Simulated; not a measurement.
# TlFe2S2: single points about a listed cell

A set of self-consistent runs on TlFe2S2 under distortions that keep the symmetry, to map its energy surface near the listed cell.

Program: an electronic-structure code. Level of theory: DFT PBEsol, scalar-relativistic, plane waves, PAW. These are calculated values, not measurements.

## (1) The system as given

The structure is tetragonal, space group I4/mmm (No. 139). The conventional cell has a = 3.626 Å, b = 3.626 Å, c = 14.529 Å, α = 90.00°, β = 90.00°, γ = 90.00°. Around Tl (site symmetry 4/mmm) lie 8 S at 3.34 Å and 4 Tl at 3.63 Å. Around Fe (site symmetry -4m2) lie 4 S at 2.35 Å and 4 Fe at 2.56 Å. S (site symmetry 4mm) is surrounded by 4 Fe at 2.35 Å and 4 Tl at 3.34 Å.

Coordinates:

```
Tl Fe S
1.0
    -1.81301    1.81301    7.26446
     1.81301   -1.81301    7.26446
     1.81301    1.81301   -7.26446
Tl Fe S
1 2 2
Cartesian
  0.0000 0.0000 0.0000
  0.0000 1.8130 3.6322
  1.8130 0.0000 3.6322
  0.0000 0.0000 9.4043
  0.0000 0.0000 5.1246
```

The structure comes from the Materials Project (structure only).

## (2) Reference: the cell as listed

File input.yaml:

```yaml
crystal:
  lattice:
    - [-1.813012, 1.813012, 7.264464]
    - [1.813012, -1.813012, 7.264464]
    - [1.813012, 1.813012, -7.264464]
  atoms:
    - { symbol: Tl, position: [0.0, 0.0, 0.0] }
    - { symbol: Fe, position: [0.75, 0.25, 0.5], spin: 4.0 }
    - { symbol: Fe, position: [0.25, 0.75, 0.5], spin: 4.0 }
    - { symbol: S, position: [0.647283, 0.647283, 0.0] }
    - { symbol: S, position: [0.352717, 0.352717, 0.0] }
basis:
  ecutwfc: 420
kpoints:
  mp_grid: { grid: [14, 14, 14] }
hamiltonian:
  xc: pbesol
scf:
  occupations: { method: gaussian, width: 0.1 }
output:
  forces: true
  stress: true
  eigenvalues: true
  populations: true
  write_density: true
  write_potential: true
  elf: true
  volumetric_format: npy
magnetization:
  spin_polarized: true
```

Run with:

```sh
> dft run input.yaml --threads 1 --pin off --max-ram 2560MiB --backend cpu --events-out ev --progress --plain --runs-dir out
```

The log of the run:

```text
Warning: RAYON_NUM_THREADS=1 ignored (pool sized by the plan → 1); use --threads N
basis.fft_grid_basis auto: the FFT boxes are laid along the combinations [[1, -1, 0], [0, 1, 0], [1, 0, 1]] of the cell's own vectors, 5.128, 7.704 and 3.626 Å long. The dense box has 36×54×25 points. Along the cell's own vectors, as sized, it would have 54×54×54, 3.24 times as many. Of the 16 symmetry operations that the crystal satisfies within crystal.symmetry.tolerance (time reversal apart; of a slab, those that keep its plane) the dense box along the cell's own vectors carries 16, and the one as laid loses 14 of those. basis.fft_grid_basis: typed keeps the cell's own vectors: state it where this run's energies or levels are differenced outside the engine with another run's, or held beside a run that keeps those vectors. Those combinations have planes normal to reciprocal vector 3, as the cell's own vectors have. Each planar average written beside output.write_density, output.write_potential has a row for each plane of the box: 25. The volumetric files lie along those combinations, not along the cell's own vectors: a cube or XSF file states them, and fields.json those of NumPy files.
Engine: dft, x86_64-unknown-linux-gnu
Pseudopotentials: kind: paw
Pseudopotential: Tl, paw, valence charge 13, recommended cutoff 420 eV (normal), Tl.paw
Pseudopotential: Fe, paw, valence charge 16, recommended cutoff 420 eV (normal), Fe.paw
Pseudopotential: S, paw, valence charge 6, recommended cutoff 420 eV (normal), S.paw
Functional definition: PBEsol
  exchange = pbesol_x
  correlation = pbesol_c
Crystal: 5 atoms, lattice volume = 95.514 Å³
Basis set: ecut = 420 eV, 1877 PW (Γ), FFT grids on a1−a2, a2, a1+a3, exchange–correlation on 72×108×50 points (8 copies of the dense FFT grid, shifted against one another)
Bands: 39, of which v1, the nominal top of the filled ones, is band 29 counted from 1 (28 counted from 0)
Symmetry: 16 space group operations
Space group: I4/mmm (ITA 139), of the structure as read, at distance tolerance 4.6e-5 Å
Magnetic group: BNS 139.531 (UNI 1191), of the structure as read, at distance tolerance 4.6e-5 Å
k-points: 244 of 2744
Non-local potential: Tl, projectors of the file, l = 0: 2, l = 1: 2, l = 2: 2, l = 3: 1
Non-local potential: Fe, projectors of the file, l = 0: 3, l = 1: 2, l = 2: 3, l = 3: 1
Non-local potential: S, projectors of the file, l = 0: 2, l = 1: 2, l = 2: 2
PAW form: soft (Blöchl's): semilocal exchange-correlation on the pseudo side does not see the compensation charge
PAW frozen core: Tl, regenerated for the run's functional, and the local potential with it (the file was generated under x = pbe(κ = 0.804, μ = 0.2195149727645171), c = pbe(β = 0.06672455060314922))
PAW frozen core: Fe, regenerated for the run's functional, and the local potential with it (the file was generated under x = pbe(κ = 0.804, μ = 0.2195149727645171), c = pbe(β = 0.06672455060314922))
PAW frozen core: S, regenerated for the run's functional, and the local potential with it (the file was generated under x = pbe(κ = 0.804, μ = 0.2195149727645171), c = pbe(β = 0.06672455060314922))
PAW one-centre angular grid: Tl, 590 points (default); XC on 64 Gauss nodes
PAW one-centre angular grid: Fe, 590 points (default); XC on 64 Gauss nodes
PAW one-centre angular grid: S, 110 points (default); XC on 64 Gauss nodes
Initial density: superposition of atomic densities (chi_scale 0.1, normalization cell, long waves kept (reshape's long-wave potential 0.36 eV rms))
Starting moments: Σ|m| = 8 μB on 2 of 5 sites
Initial wavefunctions: pseudopotential atomic-orbital guess
Functional: x = pbesol(κ = 0.804, μ = 0.12345679012345678), c = pbesol(β = 0.046)
iter 1 solved again at ethr=2.36e-3 eV; its pass at ethr=3.10e-3 eV (dr2=1.34e0 eV) is discarded
SCF iter   1: F=—  HF=-21963.758012 eV  |F-HF|=—  |Δ(HF+E_count)|=         —  Δρ=5.17e-2 (↑5.17e-2 ↓4.19e-2)  dr2=1.35e0  dr2_m=1.69e0  M=5.986 μB ∫|m|=6.114 μB  β_m=0.30  ethr=2.36e-3  ⟨swp⟩=1.0  Hψ=97180  notcnv=0
Mixer restart at iter 1: flushing history
preconditioner: auto → Kerker (q_TF=auto, 2.503 Å⁻¹)  [metal: Δε(μ)=0.008 eV  Ē_g=10.195 eV  σ=0.100 eV  W_gap=0.05  n_scr=24 (ndim 8)  ℏωp=24.3 eV  f_vac=0.000  D(μ)=2.39/eV (n_scr^D=12)]
spin=Collinear: Kerker preconditioning applied to the charge; magnetization (m = ρ↑ − ρ↓) channel mixes plain (no charge-response kernel on spin).
SCF iter   2: F=—  HF=-21963.782032 eV  |F-HF|=—  |Δ(HF+E_count)|=   2.40e-2  Δρ=3.62e-2 (↑3.28e-2 ↓3.62e-2)  dr2=6.34e-1  dr2_m=9.30e-1  M=5.925 μB ∫|m|=6.043 μB  β_m=0.65  ethr=2.36e-3  ⟨swp⟩=1.6  Hψ=21646  notcnv=0
SCF iter   3: F=—  HF=-21964.814250 eV  |F-HF|=—  |Δ(HF+E_count)|=    1.03e0  Δρ=1.99e-2 (↑1.99e-2 ↓7.37e-3)  dr2=1.85e-1  dr2_m=1.16e-1  M=5.674 μB ∫|m|=5.792 μB  β_m=0.63  ethr=1.11e-3  ⟨swp⟩=3.2  Hψ=41897  notcnv=0  defer=1108
SCF iter   4: F=—  HF=-21964.705044 eV  |F-HF|=—  |Δ(HF+E_count)|=   1.09e-1  Δρ=6.82e-3 (↑2.87e-3 ↓6.82e-3)  dr2=1.90e-1  dr2_m=5.05e-3  M=5.606 μB ∫|m|=5.718 μB  β_m=0.69  ethr=3.25e-4  ⟨swp⟩=2.0  Hψ=37499  notcnv=0  defer=1639
SCF iter   5: F=—  HF=-21964.671075 eV  |F-HF|=—  |Δ(HF+E_count)|=   3.40e-2  Δρ=4.06e-3 (↑1.59e-3 ↓4.06e-3)  dr2=1.48e-2  dr2_m=4.77e-3  M=5.657 μB ∫|m|=5.768 μB  β_m=0.85  ethr=3.25e-4  ⟨swp⟩=2.0  Hψ=26553  notcnv=0  defer=1642
SCF iter   6: F=—  HF=-21964.676848 eV  |F-HF|=—  |Δ(HF+E_count)|=   5.77e-3  Δρ=1.24e-3 (↑6.45e-4 ↓1.24e-3)  dr2=2.55e-3  dr2_m=4.35e-4  M=5.674 μB ∫|m|=5.788 μB  β_m=0.92  ethr=2.60e-5  ⟨swp⟩=2.0  Hψ=27656  notcnv=0  defer=1632
SCF iter   7: F=—  HF=-21964.677412 eV  |F-HF|=—  |Δ(HF+E_count)|=   5.64e-4  Δρ=4.66e-4 (↑4.66e-4 ↓1.97e-4)  dr2=4.65e-4  dr2_m=6.71e-5  M=5.688 μB ∫|m|=5.803 μB  β_m=0.96  ethr=4.48e-6  ⟨swp⟩=2.2  Hψ=26325  notcnv=0  defer=1633
SCF iter   8: F=—  HF=-21964.677353 eV  |F-HF|=—  |Δ(HF+E_count)|=   5.97e-5  Δρ=8.10e-5 (↑7.97e-5 ↓8.10e-5)  dr2=5.08e-5  dr2_m=4.43e-8  M=5.691 μB ∫|m|=5.806 μB  β_m=0.98  ethr=8.15e-7  ⟨swp⟩=1.7  Hψ=22735  notcnv=0  defer=1634
SCF iter   9: F=—  HF=-21964.677350 eV  |F-HF|=—  |Δ(HF+E_count)|=   2.66e-6  Δρ=1.70e-5 (↑1.70e-5 ↓1.38e-5)  dr2=1.11e-6  dr2_m=2.20e-8  M=5.692 μB ∫|m|=5.807 μB  β_m=0.99  ethr=8.92e-8  ⟨swp⟩=2.1  Hψ=22097  notcnv=0  defer=1634
SCF iter  10: F=—  HF=-21964.677350 eV  |F-HF|=—  |Δ(HF+E_count)|=   6.93e-8  Δρ=5.48e-6 (↑4.37e-6 ↓5.48e-6)  dr2=1.23e-7  dr2_m=2.88e-9  M=5.692 μB ∫|m|=5.807 μB  β_m=1.00  ethr=1.95e-9  ⟨swp⟩=2.2  Hψ=25298  notcnv=0  defer=1634
SCF iter  11: F=-21964.677350 eV  HF=-21964.677350 eV  |F-HF|=3.00e-8  |Δ(HF+E_count)|=   5.65e-9  Δρ=4.25e-6 (↑1.62e-6 ↓4.25e-6)  dr2=4.34e-8  dr2_m=4.28e-9  M=5.692 μB ∫|m|=5.807 μB  ethr=1.75e-10  ⟨swp⟩=10.4  Hψ=120622  notcnv=0
SCF 1 converged in 11 iterations: F = -21964.677350 eV  dr2 = 4.34e-8
SCF converged after 11 iterations
Magnetization: 5.6920 μB (31.3460 up, 25.6540 down)
Absolute magnetization: 5.8080 μB (∫|ρ↑−ρ↓|, with the PAW one-centre terms)
Spin contamination: 0.1079 ħ² per cell (⟨S²⟩ above its minimum at these occupations)
Per-site moments (μB) at R_I (Å): [(0.057960870912290643, 1.3775921171991798), (2.5893599963420684, 0.96864402481662), (2.5893599963420693, 0.96864402481662), (0.05739214222209437, 0.96864402481662), (0.05739214222209469, 0.9686440248166203)]
Free energy (F): -21964.677350 eV
Harris-Foulkes:  -21964.677350 eV  (|F-HF|=3.00e-8)
Internal energy: -21964.664465 eV  (E = F + TS)
E sigma→0 (E₀):  -21964.670907 eV
Entropy (-TS):   -0.012885 eV (-2.577 meV/atom)
Fermi energy:    10.206326 eV
--- Per-component energies (eV) ---
  E_band       = -656.762289
  E_kinetic    = 1241.989982
  E_local      = -8865.019797  (includes V_loc(G=0)·N_el)
  E_nonlocal   = 825.543834
  E_hartree    = 3819.437771
  E_xc         = -652.790628
  E_vxc        = -616.352577  (∫ρ·V_xc dr)
  E_paw        = -13858.249772  (= ΣΔE_a)
  E_vpaw       = -881.820973  (= ΣTr[D̂ρ^β])
  E_aug_tail   = 0.001695  (compensation charges beyond the density's cutoff)
  E_ewald      = -4476.098116
  E_core_change = 0.520567  (= ΣΔE_core)
  E_smearing   = -0.012885  (= −TS)
  E_closure    = -0.000000  (closes the sum)
  Σ components = -21964.677350   (vs F -21964.677350, Δ=0.00e0)
--- Forces (eV/Å), atoms counted from 1 ---
  atom   1  Tl    -0.00000000    -0.00000000    -0.00000000
  atom   2  Fe     0.00000000     0.00000000     0.00000000
  atom   3  Fe     0.00000000    -0.00000000     0.00000000
  atom   4  S      0.00000000     0.00000000     0.34421819
  atom   5  S      0.00000000     0.00000000    -0.34421819
  max |Σ_I F_I| component: 5.55e-17 eV/Å
--- Stress (GPa, compression-positive) ---
       -4.851952      -0.000000       0.000000
       -0.000000      -4.851952      -0.000000
        0.000000      -0.000000      -4.442172
  P = ⅓ Tr σ = -4.7154 GPa (-47.154 kbar)
--- Band table (eV; the first three rows and the last of 488) ---
  k-point 0 ↑: bands = ["-78.0460", "-78.0050", "-44.3233", "-44.3233", "-44.2156", "-44.1759", "-44.1551", "-44.1551", "-4.2450", "-3.4041", "-1.5071", "-1.3202", "-1.1609", "-1.1609", "-1.1173", "2.2225", "4.4086", "5.2653", "5.2653", "5.4760", "6.3184", "6.6355", "6.6355", "8.1330", "8.2800", "8.6940", "9.0072", "9.0072", "9.0233", "9.7831", "10.4519", "10.4519", "12.3966", "13.8970", "15.4407", "15.7926", "16.0471", "16.0471", "17.0052"]
  k-point 1 ↑: bands = ["-78.0450", "-78.0060", "-44.3245", "-44.3143", "-44.2146", "-44.1768", "-44.1646", "-44.1543", "-4.1857", "-3.3856", "-1.4852", "-1.3071", "-1.1676", "-1.1573", "-1.1289", "2.3227", "4.4645", "4.9937", "5.2920", "5.6952", "6.3772", "6.4742", "6.5513", "8.1205", "8.1716", "8.6271", "8.6326", "8.9086", "9.2862", "9.7981", "10.2604", "10.5897", "12.6840", "13.8207", "15.3144", "15.6270", "15.9793", "16.0640", "16.1526"]
  k-point 2 ↑: bands = ["-78.0421", "-78.0088", "-44.3276", "-44.2888", "-44.2117", "-44.1913", "-44.1795", "-44.1520", "-4.0175", "-3.3319", "-1.4224", "-1.2733", "-1.1865", "-1.1614", "-1.1516", "2.6157", "4.6291", "4.6393", "5.3620", "5.9432", "6.0538", "6.3609", "6.5341", "7.9341", "8.0905", "8.1045", "8.4715", "8.6364", "9.5514", "9.8094", "9.8387", "10.8031", "13.2073", "13.5384", "14.6080", "15.3814", "15.5249", "16.2605", "16.8923"]
  k-point 243 ↓: bands = ["-75.0512", "-75.0060", "-41.3817", "-41.3817", "-41.3419", "-41.2962", "-41.1910", "-41.1910", "-4.0001", "-3.4035", "-1.4817", "-1.3042", "-1.1444", "-1.1444", "-1.1010", "2.7820", "4.4388", "6.3926", "6.3926", "6.8480", "7.0447", "7.0447", "8.1867", "9.8575", "10.2773", "10.2912", "11.3119", "11.3266", "11.3266", "11.7807", "12.2542", "12.2829", "12.2829", "15.2833", "15.2833", "15.6881", "15.9654", "16.5030", "16.9201"]
--- Löwdin populations: 5 sites ---
  site symbol       q [e]    m [muB]
     0     Tl     12.8798     0.1141
     1     Fe     15.4231     2.6446
     2     Fe     15.4231     2.6446
     3      S      6.3518     0.1702
     4      S      6.3518     0.1702
  spilling = 0.010008 (of n_electrons = 57.000000)
```

Run time: 2.1 min. Hardware: 1 thread of an x86-64 CPU, shared host; peak memory 1.4 GiB.

By site:

| atom | moment in the atom's sphere (μB) | Löwdin electrons |
| --- | --- | --- |
| Tl1 | 0.06 | 12.88 |
| Fe2 | 2.59 | 15.42 |
| Fe3 | 2.59 | 15.42 |
| S4 | 0.06 | 6.35 |
| S5 | 0.06 | 6.35 |

The Löwdin counts miss 0.57 of the 57 electrons, which the atomic orbitals do not span, so they are no charges.

The maps below are laid out on this run's own conventional cell (a, b, c = 3.626, 3.626, 14.529 Å).

Density in a lattice plane of the grid's cell (edges 3.63 and 14.53 Å, at 0.000 of the third edge), which holds Tl and Fe and S.

Ten even steps from ' ' (0.03 e/Å³) to '@' (32.56 e/Å³):
```
            
            
            
            
    ..@@..  
            
            
            
            
            
            
            
            
            
    ..@@..  
            
            
            
            
::          
```
Columns run along the first of these edges and rows up along the second, over one cell in 6 and 20 even steps from the bottom left corner. Atoms in the plane (fractional): Tl at (0.00, 0.00), Fe at (0.50, 0.75), Fe at (0.50, 0.25), S at (0.00, 0.65), S at (0.00, 0.35).

ELF in the same plane.

Ten even steps from ' ' (0.00) to '@' (0.89):
```
--==::  ::==
::..      ..
    ......  
::::..--..::
--::==@@==::
##%%..--..%%
  %%**..**%%
@@@@==  ==@@
**--      --
            
**--      --
@@@@==  ==@@
  %%**..**%%
##%%..--..%%
--::==@@==::
::::..--..::
    ......  
::..      ..
--==::  ::==
::::--  --::
```
Columns run along the first of these edges and rows up along the second, over one cell in 6 and 20 even steps from the bottom left corner. Atoms in the plane (fractional): Tl at (0.00, 0.00), Fe at (0.50, 0.75), Fe at (0.50, 0.25), S at (0.00, 0.65), S at (0.00, 0.35).

Both are smooth fields of the valence electrons: close to the nuclei they are not physical.

Spin density (up less down) in a lattice plane of the grid's cell (edges 3.63 and 14.53 Å, at 0.000 of the third edge), which holds Tl and Fe and S.

Values in e/Å³, 12 rows by 6 columns:
```
 0.00  0.00  0.00  0.01  0.00  0.00
-0.01  0.00  0.02  0.03  0.02  0.00
-0.01  0.02  0.84  6.20  0.84  0.02
 0.01  0.01  0.01  0.03  0.01  0.01
 0.00  0.01  0.01  0.01  0.01  0.01
 0.00  0.00  0.00  0.01  0.00  0.00
 0.00  0.01  0.01  0.01  0.01  0.01
 0.01  0.01  0.01  0.03  0.01  0.01
-0.01  0.02  0.84  6.20  0.84  0.02
-0.01  0.00  0.02  0.03  0.02  0.00
 0.00  0.00  0.00  0.01  0.00  0.00
 0.01  0.00  0.01  0.01  0.01  0.00
```
Columns run along the first of these edges and rows up along the second, over one cell in 6 and 12 even steps from the bottom left corner. Atoms in the plane (fractional): Tl at (0.00, 0.00), Fe at (0.50, 0.75), Fe at (0.50, 0.25), S at (0.00, 0.65), S at (0.00, 0.35).

Outside the cores ELF peaks at 0.92 beside S, off the lines to its neighbours, 0.8 Å from S; 0.84 on the S–Fe line, 0.8 Å from S.

(Part 1 of 2 ends here.)
